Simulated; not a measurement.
# TbMo: from a guess to a relaxed structure, part 2 of 2

The task: take a trial cell of TbMo to zero force and stress.

DFT PBE, scalar-relativistic, plane waves, PAW; 4f electrons in the core of a trivalent norm-conserving potential.

## (4) Final relaxation

Input file input.yaml:

```yaml
crystal:
  lattice:
    - [1.74795027, -2.52142807, 0.0]
    - [1.74795027, 2.52142807, 0.0]
    - [0.0, 0.0, 4.84285509]
  atoms:
    - { symbol: Tb, position: [0.0, 0.0, 0.0] }
    - { symbol: Mo, position: [0.5, 0.5, 0.5] }
basis:
  ecutwfc: 690
kpoints:
  mp_grid: { grid: [20, 20, 12] }
hamiltonian:
  xc: pbe
  pseudopotentials:
    kind: paw
    paw: { Tb: "pseudopotentials/pbe/nc/lanthanide_3plus/Tb.nc.paw" }
scf:
  occupations: { method: gaussian, width: 0.1 }
output:
  forces: true
  stress: true
  eigenvalues: true
relax:
  adjacent_minimum: "off"
  f_tol: 0.01
  max_steps: 80
  cell: { stress_tol: 0.05 }
```

Launch:

```sh
$ dft run input.yaml --threads 1 --pin off --max-ram 2560MiB --backend cpu --events-out ev --progress --plain --runs-dir out
```

The log of the run:

```text
Warning: RAYON_NUM_THREADS=1 ignored (pool sized by the plan → 1); use --threads N
Tb: read from a norm-conserving record beside PAW files; such a site has no one-centre terms, and under a hybrid no exact exchange with its core (scaled_semilocal), whatever hamiltonian.pseudopotentials.frozen_core_exchange says
Engine: dft, x86_64-unknown-linux-gnu
Pseudopotentials: kind: paw
Pseudopotential: Tb, nc, valence charge 11, recommended cutoff 680.284656 eV (normal), <dir>
Pseudopotential: Mo, paw, valence charge 14, recommended cutoff 420 eV (normal), Mo.paw
Functional definition: PBE
  parameter kappa = 0.804
  parameter beta = 0.06672455060314922
  exchange = pbe_x(kappa = kappa, mu = beta*pi^2/3)
  correlation = pbe_c(beta = beta)
Crystal: 2 atoms, lattice volume = 42.688 Å³
Basis set: ecut = 690 eV, 1769 PW (Γ), exchange–correlation on 54×54×90 points (8 copies of the dense FFT grid, shifted against one another)
Bands: 17, of which v1, the nominal top of the filled ones, is band 13 counted from 1 (12 counted from 0)
Symmetry: 8 space group operations
Space group: Cmmm (ITA 65), of the structure as read, at distance tolerance 3.5e-5 Å
k-points: 777 of 4800
Non-local potential: Tb, projectors of the file, l = 0: 2, l = 1: 2, l = 2: 2, l = 3: 1
Non-local potential: Mo, projectors of the file, l = 0: 3, l = 1: 2, l = 2: 2, l = 3: 1
PAW form: soft (Blöchl's): semilocal exchange-correlation on the pseudo side does not see the compensation charge
PAW one-centre angular grid: Mo, 590 points (default); XC on 64 Gauss nodes
Initial density: superposition of atomic densities (chi_scale 0.1, normalization cell)
Initial wavefunctions: pseudopotential atomic-orbital guess
Functional: x = pbe(κ = 0.804, μ = 0.2195149727645171), c = pbe(β = 0.06672455060314922)
SCF iter   1: F=—  HF=-6116.830465 eV  |F-HF|=—  |Δ(HF+E_count)|=         —  Δρ=1.06e-1  dr2=1.18e1  ethr=3.10e-3  ⟨swp⟩=6.0  Hψ=68206  notcnv=0
preconditioner: auto → none  [metal: Δε(μ)=0.001 eV  Ē_g=3.990 eV  σ=0.100 eV  W_gap=0.00  n_scr=8 (ndim 8)  ℏωp=17.1 eV  f_vac=0.000  D(μ)=4.05/eV (n_scr^D=42)  sad-step TF]
SCF iter   2: F=—  HF=-6116.029499 eV  |F-HF|=—  |Δ(HF+E_count)|=   8.01e-1  Δρ=7.56e-2  dr2=5.41e0  ethr=3.10e-3  ⟨swp⟩=2.0  Hψ=22332  notcnv=0  defer=140
SCF iter   3: F=—  HF=-6115.590798 eV  |F-HF|=—  |Δ(HF+E_count)|=   4.39e-1  Δρ=4.78e-2  dr2=3.00e0  ethr=3.10e-3  ⟨swp⟩=2.1  Hψ=19899  notcnv=0  defer=140
SCF iter   4: F=—  HF=-6115.254178 eV  |F-HF|=—  |Δ(HF+E_count)|=   3.37e-1  Δρ=7.53e-3  dr2=1.71e-2  ethr=3.10e-3  ⟨swp⟩=2.4  Hψ=22380  notcnv=0  defer=131
SCF iter   5: F=—  HF=-6115.257301 eV  |F-HF|=—  |Δ(HF+E_count)|=   3.12e-3  Δρ=4.76e-3  dr2=1.02e-2  ethr=6.84e-5  ⟨swp⟩=2.1  Hψ=30275  notcnv=0  defer=113
SCF iter   6: F=—  HF=-6115.254406 eV  |F-HF|=—  |Δ(HF+E_count)|=   2.89e-3  Δρ=9.77e-4  dr2=4.36e-4  ethr=4.07e-5  ⟨swp⟩=2.1  Hψ=16640  notcnv=0  defer=112
SCF iter   7: F=—  HF=-6115.254319 eV  |F-HF|=—  |Δ(HF+E_count)|=   8.73e-5  Δρ=1.11e-4  dr2=6.15e-6  ethr=1.74e-6  ⟨swp⟩=2.1  Hψ=21000  notcnv=0  defer=112
SCF iter   8: F=—  HF=-6115.254320 eV  |F-HF|=—  |Δ(HF+E_count)|=   1.12e-6  Δρ=1.76e-5  dr2=7.68e-8  ethr=4.00e-10  ⟨swp⟩=6.2  Hψ=73213  notcnv=0
SCF iter   9: F=-6115.254320 eV  HF=-6115.254320 eV  |F-HF|=3.58e-9  |Δ(HF+E_count)|=   4.56e-8  Δρ=3.25e-6  dr2=5.21e-9  ethr=3.07e-10  ⟨swp⟩=2.9  Hψ=49840  notcnv=0
SCF 1 converged in 9 iterations: F = -6115.254320 eV  dr2 = 5.21e-9
relax step   1: F+E_penalty+E_count = -6115.25432021 eV  Δ(F+E_penalty+E_count) = +0.000e0 eV  max|allowed force component| = 7.494e-30 eV/Å  Δτ_max = 0.0000 Å  P = -2.110 GPa  Ω = 42.688 Å³  (9 SCF iters, dr2 threshold 1.00e-7 eV, accepted)
Crystal: 2 atoms, lattice volume = 40.676 Å³
Basis set: ecut = 690 eV, 1693 PW (Γ), exchange–correlation on 54×54×90 points (8 copies of the dense FFT grid, shifted against one another)
Initial density: handed on by an earlier stage of this run
Initial wavefunctions: those handed on with the density
iter 1 solved again at ethr=2.79e-4 eV; its pass at ethr=3.10e-3 eV (dr2=6.97e-2 eV) is discarded
SCF iter   1: F=—  HF=-6115.265684 eV  |F-HF|=—  |Δ(HF+E_count)|=         —  Δρ=7.52e-3  dr2=7.03e-2  ethr=2.79e-4  ⟨swp⟩=1.4  Hψ=91726  notcnv=0
preconditioner: auto → none  [metal: Δε(μ)=0.003 eV  Ē_g=3.949 eV  σ=0.100 eV  W_gap=0.02  n_scr=6 (ndim 8)  ℏωp=17.5 eV  f_vac=0.000  D(μ)=2.80/eV (n_scr^D=30)]
SCF iter   2: F=—  HF=-6115.258800 eV  |F-HF|=—  |Δ(HF+E_count)|=   6.88e-3  Δρ=2.63e-3  dr2=8.14e-3  ethr=2.79e-4  ⟨swp⟩=1.9  Hψ=15434  notcnv=0
SCF iter   3: F=—  HF=-6115.257386 eV  |F-HF|=—  |Δ(HF+E_count)|=   1.41e-3  Δρ=1.37e-3  dr2=1.15e-3  ethr=3.26e-5  ⟨swp⟩=2.1  Hψ=16191  notcnv=0
SCF iter   4: F=—  HF=-6115.257272 eV  |F-HF|=—  |Δ(HF+E_count)|=   1.14e-4  Δρ=3.94e-4  dr2=6.47e-5  ethr=4.58e-6  ⟨swp⟩=1.3  Hψ=13910  notcnv=0
SCF iter   5: F=—  HF=-6115.257269 eV  |F-HF|=—  |Δ(HF+E_count)|=   2.93e-6  Δρ=5.34e-5  dr2=6.17e-7  ethr=2.59e-7  ⟨swp⟩=2.1  Hψ=16377  notcnv=0
SCF iter   6: F=-6115.257269 eV  HF=-6115.257269 eV  |F-HF|=3.22e-9  |Δ(HF+E_count)|=   2.35e-7  Δρ=8.83e-6  dr2=1.23e-8  ethr=8.00e-10  ⟨swp⟩=6.9  Hψ=65071  notcnv=0
SCF 2 converged in 6 iterations: F = -6115.257269 eV  dr2 = 1.23e-8
relax step   2: F+E_penalty+E_count = -6115.25726884 eV  Δ(F+E_penalty+E_count) = -2.949e-3 eV  max|allowed force component| = 3.205e-30 eV/Å  Δτ_max = 0.0000 Å  P = +2.724 GPa  Ω = 40.676 Å³  energy of the carried Pulay correction = +9.108e-5 eV  (6 SCF iters, dr2 threshold 2.00e-7 eV, accepted)
Crystal: 2 atoms, lattice volume = 41.714 Å³
Basis set: ecut = 690 eV, 1729 PW (Γ), exchange–correlation on 54×54×90 points (8 copies of the dense FFT grid, shifted against one another)
iter 1 solved again at ethr=7.18e-5 eV; its pass at ethr=3.10e-3 eV (dr2=1.80e-2 eV) is discarded
SCF iter   1: F=—  HF=-6115.268128 eV  |F-HF|=—  |Δ(HF+E_count)|=         —  Δρ=3.68e-3  dr2=1.86e-2  ethr=7.18e-5  ⟨swp⟩=1.1  Hψ=86245  notcnv=0
preconditioner: auto → none  [metal: Δε(μ)=0.001 eV  Ē_g=3.862 eV  σ=0.100 eV  W_gap=0.01  n_scr=6 (ndim 8)  ℏωp=17.2 eV  f_vac=0.000  D(μ)=2.82/eV (n_scr^D=30)]
SCF iter   2: F=—  HF=-6115.266319 eV  |F-HF|=—  |Δ(HF+E_count)|=   1.81e-3  Δρ=1.28e-3  dr2=2.26e-3  ethr=7.18e-5  ⟨swp⟩=1.9  Hψ=14732  notcnv=0
SCF iter   3: F=—  HF=-6115.265934 eV  |F-HF|=—  |Δ(HF+E_count)|=   3.85e-4  Δρ=6.35e-4  dr2=2.97e-4  ethr=9.05e-6  ⟨swp⟩=2.0  Hψ=15755  notcnv=0
SCF iter   4: F=—  HF=-6115.265902 eV  |F-HF|=—  |Δ(HF+E_count)|=   3.17e-5  Δρ=1.71e-4  dr2=1.36e-5  ethr=1.19e-6  ⟨swp⟩=1.5  Hψ=13963  notcnv=0
SCF iter   5: F=—  HF=-6115.265902 eV  |F-HF|=—  |Δ(HF+E_count)|=   5.64e-7  Δρ=2.61e-5  dr2=1.77e-7  ethr=5.44e-8  ⟨swp⟩=2.2  Hψ=16903  notcnv=0
SCF iter   6: F=-6115.265903 eV  HF=-6115.265903 eV  |F-HF|=4.39e-10  |Δ(HF+E_count)|=   6.22e-8  Δρ=4.39e-6  dr2=3.41e-9  ethr=7.07e-10  ⟨swp⟩=3.9  Hψ=64636  notcnv=0
SCF 3 converged in 6 iterations: F = -6115.265903 eV  dr2 = 3.41e-9
relax step   3: F+E_penalty+E_count = -6115.26590250 eV  Δ(F+E_penalty+E_count) = -8.634e-3 eV  max|allowed force component| = 3.254e-30 eV/Å  Δτ_max = 0.0000 Å  P = +0.082 GPa  Ω = 41.714 Å³  energy of the carried Pulay correction = +4.285e-5 eV  (6 SCF iters, dr2 threshold 2.00e-7 eV, accepted)
Crystal: 2 atoms, lattice volume = 41.731 Å³
Basis set: ecut = 690 eV, 1737 PW (Γ), exchange–correlation on 54×54×90 points (8 copies of the dense FFT grid, shifted against one another)
iter 1 solved again at ethr=1.86e-7 eV; its pass at ethr=3.10e-3 eV (dr2=4.65e-5 eV) is discarded
SCF iter   1: F=—  HF=-6115.266301 eV  |F-HF|=—  |Δ(HF+E_count)|=         —  Δρ=3.55e-4  dr2=4.01e-5  ethr=1.86e-7  ⟨swp⟩=3.0  Hψ=91245  notcnv=0
preconditioner: auto → none  [metal: Δε(μ)=0.002 eV  Ē_g=3.853 eV  σ=0.100 eV  W_gap=0.01  n_scr=6 (ndim 8)  ℏωp=17.2 eV  f_vac=0.000  D(μ)=2.82/eV (n_scr^D=30)]
SCF iter   2: F=—  HF=-6115.266296 eV  |F-HF|=—  |Δ(HF+E_count)|=   5.64e-6  Δρ=1.46e-4  dr2=4.21e-6  ethr=1.60e-7  ⟨swp⟩=1.0  Hψ=13214  notcnv=0
SCF iter   3: F=—  HF=-6115.266296 eV  |F-HF|=—  |Δ(HF+E_count)|=   4.02e-7  Δρ=5.26e-5  dr2=2.39e-6  ethr=1.68e-8  ⟨swp⟩=2.2  Hψ=17249  notcnv=0
iter 4 did not close the SCF: its close was put off for the readings that it lacked (scf_convergence_deferred on its scf_iter line)
SCF iter   4: F=-6115.266296 eV  HF=-6115.266296 eV  |F-HF|=5.91e-8  |Δ(HF+E_count)|=   2.18e-7  Δρ=1.68e-5  dr2=1.14e-7  ethr=9.55e-9  ⟨swp⟩=1.5  Hψ=13976  notcnv=0
iter 5 did not close the SCF: its close was put off for the readings that it lacked (scf_convergence_deferred on its scf_iter line)
SCF iter   5: F=-6115.266296 eV  HF=-6115.266296 eV  |F-HF|=1.26e-10  |Δ(HF+E_count)|=  9.44e-10  Δρ=2.98e-6  dr2=1.83e-9  ethr=4.55e-10  ⟨swp⟩=1.3  Hψ=13767  notcnv=0
SCF iter   6: F=-6115.266296 eV  HF=-6115.266296 eV  |F-HF|=9.09e-12  |Δ(HF+E_count)|=  7.90e-10  Δρ=5.32e-7  dr2=3.89e-11  ethr=7.31e-12  ⟨swp⟩=2.2  Hψ=45237  notcnv=0
SCF 4 converged in 6 iterations: F = -6115.266296 eV  dr2 = 3.89e-11
relax step   4: F+E_penalty+E_count = -6115.26629601 eV  Δ(F+E_penalty+E_count) = -3.935e-4 eV  max|allowed force component| = 3.944e-31 eV/Å  Δτ_max = 0.0000 Å  P = +0.038 GPa  Ω = 41.731 Å³  energy of the carried Pulay correction = +4.166e-5 eV  (6 SCF iters, dr2 threshold 2.00e-7 eV, accepted)
Crystal: 2 atoms, lattice volume = 41.739 Å³
Basis set: ecut = 690 eV, 1745 PW (Γ), exchange–correlation on 54×54×90 points (8 copies of the dense FFT grid, shifted against one another)
iter 1 solved again at ethr=4.98e-7 eV; its pass at ethr=3.10e-3 eV (dr2=1.24e-4 eV) is discarded
SCF iter   1: F=—  HF=-6115.266501 eV  |F-HF|=—  |Δ(HF+E_count)|=         —  Δρ=5.14e-4  dr2=1.31e-4  ethr=4.98e-7  ⟨swp⟩=3.1  Hψ=91432  notcnv=0
preconditioner: auto → none  [metal: Δε(μ)=0.002 eV  Ē_g=3.849 eV  σ=0.100 eV  W_gap=0.01  n_scr=6 (ndim 8)  ℏωp=17.2 eV  f_vac=0.000  D(μ)=2.81/eV (n_scr^D=30)]
SCF iter   2: F=—  HF=-6115.266482 eV  |F-HF|=—  |Δ(HF+E_count)|=   1.89e-5  Δρ=1.84e-4  dr2=1.09e-5  ethr=4.98e-7  ⟨swp⟩=1.4  Hψ=13679  notcnv=0
SCF iter   3: F=—  HF=-6115.266482 eV  |F-HF|=—  |Δ(HF+E_count)|=   3.82e-7  Δρ=9.42e-5  dr2=5.53e-6  ethr=4.36e-8  ⟨swp⟩=2.1  Hψ=16761  notcnv=0
iter 4 did not close the SCF: its close was put off for the readings that it lacked (scf_convergence_deferred on its scf_iter line)
SCF iter   4: F=-6115.266481 eV  HF=-6115.266481 eV  |F-HF|=5.09e-9  |Δ(HF+E_count)|=   4.34e-7  Δρ=2.70e-5  dr2=1.40e-7  ethr=2.21e-8  ⟨swp⟩=1.2  Hψ=13460  notcnv=0
iter 5 did not close the SCF: its close was put off for the readings that it lacked (scf_convergence_deferred on its scf_iter line)
SCF iter   5: F=-6115.266481 eV  HF=-6115.266481 eV  |F-HF|=6.66e-10  |Δ(HF+E_count)|=   2.53e-8  Δρ=3.49e-6  dr2=1.83e-9  ethr=5.62e-10  ⟨swp⟩=2.2  Hψ=21015  notcnv=0
SCF iter   6: F=-6115.266481 eV  HF=-6115.266481 eV  |F-HF|=0.00e0  |Δ(HF+E_count)|=  8.26e-10  Δρ=5.64e-7  dr2=5.67e-11  ethr=7.34e-12  ⟨swp⟩=2.1  Hψ=46854  notcnv=0
SCF 5 converged in 6 iterations: F = -6115.266481 eV  dr2 = 5.67e-11
relax step   5: F+E_penalty+E_count = -6115.26648111 eV  Δ(F+E_penalty+E_count) = -1.851e-4 eV  max|allowed force component| = 3.254e-30 eV/Å  Δτ_max = 0.0000 Å  P = -0.000 GPa  Ω = 41.739 Å³  energy of the carried Pulay correction = +4.070e-5 eV  (6 SCF iters, dr2 threshold 1.46e-7 eV, accepted)
Initial wavefunctions: pseudopotential atomic-orbital guess (no wavefunctions were taken with the density)
iter 1 solved again at ethr=1.66e-8 eV; its pass at ethr=3.10e-3 eV (dr2=4.16e-6 eV) is discarded
SCF iter   1: F=—  HF=-6115.266459 eV  |F-HF|=—  |Δ(HF+E_count)|=         —  Δρ=1.18e-5  dr2=3.18e-9  ethr=1.66e-8  ⟨swp⟩=3.9  Hψ=113878  notcnv=0
preconditioner: auto → none  [metal: Δε(μ)=0.001 eV  Ē_g=3.849 eV  σ=0.100 eV  W_gap=0.00  n_scr=6 (ndim 8)  ℏωp=17.2 eV  f_vac=0.000  D(μ)=2.81/eV (n_scr^D=30)]
SCF iter   2: F=—  HF=-6115.266460 eV  |F-HF|=—  |Δ(HF+E_count)|=   9.46e-7  Δρ=5.94e-6  dr2=7.94e-10  ethr=1.27e-11  ⟨swp⟩=3.0  Hψ=25260  notcnv=0
iter 3 did not close the SCF: its close was put off for the readings that it lacked (scf_convergence_deferred on its scf_iter line)
SCF iter   3: F=-6115.266460 eV  HF=-6115.266460 eV  |F-HF|=5.46e-12  |Δ(HF+E_count)|=   9.03e-9  Δρ=2.58e-7  dr2=1.49e-11  ethr=3.17e-12  ⟨swp⟩=2.1  Hψ=21231  notcnv=0
iter 4 did not close the SCF: its close was put off for the readings that it lacked (scf_convergence_deferred on its scf_iter line)
SCF iter   4: F=-6115.266460 eV  HF=-6115.266460 eV  |F-HF|=9.09e-13  |Δ(HF+E_count)|=  3.64e-12  Δρ=7.82e-8  dr2=7.23e-13  ethr=1.00e-12  ⟨swp⟩=1.0  Hψ=13215  notcnv=0
iter 5 did not close the SCF: its close was put off for the readings that it lacked (scf_convergence_deferred on its scf_iter line)
SCF iter   5: F=-6115.266460 eV  HF=-6115.266460 eV  |F-HF|=1.82e-12  |Δ(HF+E_count)|=  1.82e-12  Δρ=1.90e-8  dr2=7.67e-14  ethr=1.00e-12  ⟨swp⟩=1.0  Hψ=13216  notcnv=0
iter 6 did not close the SCF: its close was put off for the readings that it lacked (scf_convergence_deferred on its scf_iter line)
SCF iter   6: F=-6115.266460 eV  HF=-6115.266460 eV  |F-HF|=1.82e-12  |Δ(HF+E_count)|=    0.00e0  Δρ=6.28e-9  dr2=5.91e-14  ethr=1.00e-12  ⟨swp⟩=1.0  Hψ=13213  notcnv=0
SCF iter   7: F=-6115.266460 eV  HF=-6115.266460 eV  |F-HF|=0.00e0  |Δ(HF+E_count)|=  1.82e-12  Δρ=2.11e-9  dr2=4.98e-16  ethr=1.00e-12  ⟨swp⟩=4.0  Hψ=50151  notcnv=0
SCF 6 converged in 7 iterations: F = -6115.266460 eV  dr2 = 4.98e-16
relax step   6: F+E_penalty+E_count = -6115.26646042 eV  Δ(F+E_penalty+E_count) = +2.069e-5 eV  max|allowed force component| = 3.254e-30 eV/Å  Δτ_max = 0.0000 Å  P = -0.003 GPa  Ω = 41.739 Å³  stress off target by 3.18e-2 GPa  SCF on the basis re-selected at this cell (its energy is not comparable with the rows above)  (7 SCF iters)
basis re-selected at this cell: Δ(F+E_penalty+E_count) = +2.069e-5 eV, ΔP = -0.002 GPa vs the last step (what re-selecting the basis moved, of the pressure what is left beyond the Pulay correction that the steps carried, after the strain that the cell walked since its last selection, with what the two solves' SCF thresholds leave and, on support functions, any second-order correction that the steps lacked; it is no measure of the basis error at this ecutwfc). This SCF's stress stands 3.18e-2 GPa from its target on what of the cell is left free (relax.cell.stress_tol is 5.00e-2 GPa) and its largest allowed force component is 3.25e-30 eV/Å (relax.f_tol is 1.00e-2 eV/Å): within both
SCF converged after 7 iterations
Free energy (F): -6115.266460 eV
Harris-Foulkes:  -6115.266460 eV  (|F-HF|=0.00e0)
Internal energy: -6115.252400 eV  (E = F + TS)
E sigma→0 (E₀):  -6115.259430 eV
Entropy (-TS):   -0.014060 eV (-7.030 meV/atom)
Fermi energy:    15.532623 eV
--- Per-component energies (eV) ---
  E_band       = -173.856237
  E_kinetic    = 724.967692
  E_local      = -1422.017210  (includes V_loc(G=0)·N_el)
  E_nonlocal   = 176.128973
  E_hartree    = 459.143857
  E_xc         = -477.331742
  E_vxc        = -427.033079  (∫ρ·V_xc dr)
  E_paw        = -3201.438697  (= ΣΔE_a)
  E_vpaw       = -144.190325  (= ΣTr[D̂ρ^β])
  E_aug_tail   = -0.000003  (compensation charges beyond the density's cutoff)
  E_ewald      = -2374.705271
  E_smearing   = -0.014060  (= −TS)
  E_closure    = -0.000000  (closes the sum)
  Σ components = -6115.266460   (vs F -6115.266460, Δ=0.00e0)
--- Forces (eV/Å), atoms counted from 1 ---
  atom   1  Tb    -0.00000000    -0.00000000     0.00000000
  atom   2  Mo     0.00000000     0.00000000     0.00000000
  max |Σ_I F_I| component: 6.11e-30 eV/Å
--- Stress (GPa, compression-positive) ---
       -0.031265       0.000000       0.000000
        0.000000      -0.008356      -0.000000
        0.000000      -0.000000       0.031780
  P = ⅓ Tr σ = -0.0026 GPa (-0.026 kbar)
--- Band table (eV; the first three rows and the last of 777) ---
  k-point 0: bands = ["-44.9170", "-29.4264", "-18.9915", "-18.8237", "-18.7381", "-6.1899", "-5.5675", "-5.3133", "10.0527", "12.3387", "13.9614", "15.7204", "16.1684", "16.8953", "17.2180", "17.8332", "18.4265"]
  k-point 1: bands = ["-44.9170", "-29.4266", "-18.9901", "-18.8237", "-18.7381", "-6.1966", "-5.5684", "-5.3133", "10.1275", "12.3601", "13.9789", "15.7720", "16.1761", "16.8583", "17.2126", "17.6055", "18.4328"]
  k-point 2: bands = ["-44.9169", "-29.4273", "-18.9864", "-18.8236", "-18.7381", "-6.2146", "-5.5708", "-5.3132", "10.3459", "12.4160", "14.0288", "15.9208", "16.1859", "16.7563", "17.1256", "17.1979", "18.3107"]
  k-point 776: bands = ["-44.8501", "-29.1157", "-19.1943", "-19.0207", "-18.8959", "-7.2916", "-6.4089", "-5.8321", "13.2102", "13.4899", "14.0151", "14.4515", "15.5595", "16.1087", "17.9224", "18.9113", "19.4704"]
--- Relaxed structure (5 steps of the walk, 5 accepted, 1 SCFs on fresh bases) ---
  F+E_penalty+E_count = -6115.26646042 eV   max|allowed force component| = 3.254e-30 eV/Å   (the final SCF, on the basis selected at the relaxed cell)
  cell:  # Å, volume = 41.7388 Å³
    - [1.7579014939530206, -2.4537631419898327, 1.0558466058812583e-32]
    - [1.7579014939530206, 2.4537631419898327, 1.7227955629814482e-32]
    - [3.849240336444296e-32, 6.404975795448423e-33, 4.838188853691893]
  atoms:
    - { symbol: Tb, position: [2.760115053371762e-35, 4.341471620878048e-35, -3.2944368572595385e-83] }
    - { symbol: Mo, position: [0.5, 0.5, 0.5] }
```

It took 13 min on 1 thread of Intel Xeon at 2.50GHz (Skylake/Cascade Lake), shared host; peak memory 1.2 GiB.

The steps of the relaxation:

```
step  E - E(step 1) (eV/cell)  largest force component (eV/Å)  pressure (GPa)  volume (Å³)
   1                   0.0000                          0.0000           -2.11        42.69
   2                  -0.0029                          0.0000            2.72        40.68
   3                  -0.0116                          0.0000            0.08        41.71
   4                  -0.0120                          0.0000            0.04        41.73
   5                  -0.0122                          0.0000            0.00        41.74
   6                  -0.0121                          0.0000            0.00        41.74
```

Step 1 is the start. Step 6 repeats the geometry before it on a plane-wave basis chosen anew for that cell, so its energy need not be comparable with the rows above.

Lengths and angles in the start's conventional setting:

|  | before | after | change |
| --- | --- | --- | --- |
| a (Å) | 3.496 | 3.516 | +0.6 % |
| b (Å) | 5.043 | 4.908 | -2.7 % |
| c (Å) | 4.843 | 4.838 | -0.1 % |
| volume (Å³/atom) | 21.34 | 20.87 | -2.2 % |
| shortest distance (Å) | 2.986 | 2.990 | +0.1 % |
| space group (0.01 Å) | Cmmm | Cmmm | same |

The run keeps the 8 symmetry operations of the start, so it could not have lowered the symmetry.

## (5) Summary of results

What follows sums up all 2 parts. Changes of volume or cell count from the first structure of part 1.

| quantity | value |
| --- | --- |
| symmetry at the end (tolerance 0.05 Å) | space group Cmmm (No. 65) |
| conventional cell | a = 3.516 Å, b = 4.908 Å, c = 4.838 Å, α = 90.00°, β = 90.00°, γ = 90.00° |
| volume | 20.87 Å³/atom |
| energy over the elements | +0.61 eV/atom |
| gap on the mesh | none (metal) |

**Reading.** The space group Cmmm (No. 65) is kept, and the volume per atom shrinks by 2.2 % from the first guess. The formation energy is positive, so the separate elements lie lower. No finished test with a distortion of lower symmetry is shown, so the end may be a saddle point. Spin-orbit coupling is left out for Tb. The lanthanide's 4f electrons sit in the core of its potential, so it is trivalent by construction and shows no f bands or moments. Other magnetic orders were not searched.

